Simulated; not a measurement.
ZrTaC2:

```xyz
4
Lattice="1.6163 0.9332 5.3065 -1.6163 0.9332 5.3065 0.0000 -1.8663 5.3065" Properties=species:S:1:pos:R:3 pbc="T T T"
Ta    0.0000    0.0000    7.9597
Zr    0.0000    0.0000    0.0000
C     0.0000    0.0000    3.9047
C     0.0000    0.0000   12.0148
```

The cell comes from a database or a generator and needn't be the stable form of this composition.

| Item | Value |
| --- | --- |
| Program | unnamed code |
| Task | relaxation of cell and atoms |
| Functional | PBE0 |
| Potentials or basis | built-in PAW |
| Cutoff | 420 eV (not typed: the program's choice for these potentials) |
| k mesh | 6 × 6 × 6 |
| Occupations | fermi-dirac, width 0.05 eV |
| Spin | no spin polarisation |

At the start: volume 12.01 Å³/atom.

Q: How do energy, volume and symmetry change on relaxing?

A: It ends after 5 steps and the volume is 11.84 Å³/atom (-1.4 %); space group R-3m (No. 166, to 0.05 Å).

The path:
| step | energy change (eV) | largest force (eV/Å) | volume (Å³) |
| --- | --- | --- | --- |
| 1 | 0.0000 | 0.0437 | 48.02 |
| 2 | -0.0088 | 0.0003 | 47.36 |
| 3 | -0.0088 | 0.0022 | 47.36 |
| 4 | -0.0092 | 0.0000 | 47.36 |
| 5 | -0.0084 | 0.0002 | 47.36 |

Final structure:
```xyz
4
Lattice="1.6079 0.9283 5.2883 -1.6079 0.9283 5.2883 0.0000 -1.8567 5.2883" Properties=species:S:1:pos:R:3 pbc="T T T"
Ta    0.0000    0.0000    7.9325
Zr    0.0000    0.0000    0.0000
C     0.0000    0.0000    3.8943
C     0.0000    0.0000   11.9707
```

Caveat: the k mesh is coarse (spacing up to 0.38 Å⁻¹), so the values aren't converged, least of all with exact exchange; the plane-wave basis is chosen anew once the cell has moved, so the energies of steps on either side of that aren't comparable; the PAW data sets come from PBE, with cores solved anew for the run's functional, which leaves a small shift of forces and pressure.

Time and hardware: the PBE0 cell relaxation behind this (4 atoms in its input) took 2.9 min of wall time on one NVIDIA H100 GPU, with 2 threads of AMD EPYC 7R13 (Zen 3). The host was shared, so the time is rough. The program was a development build.
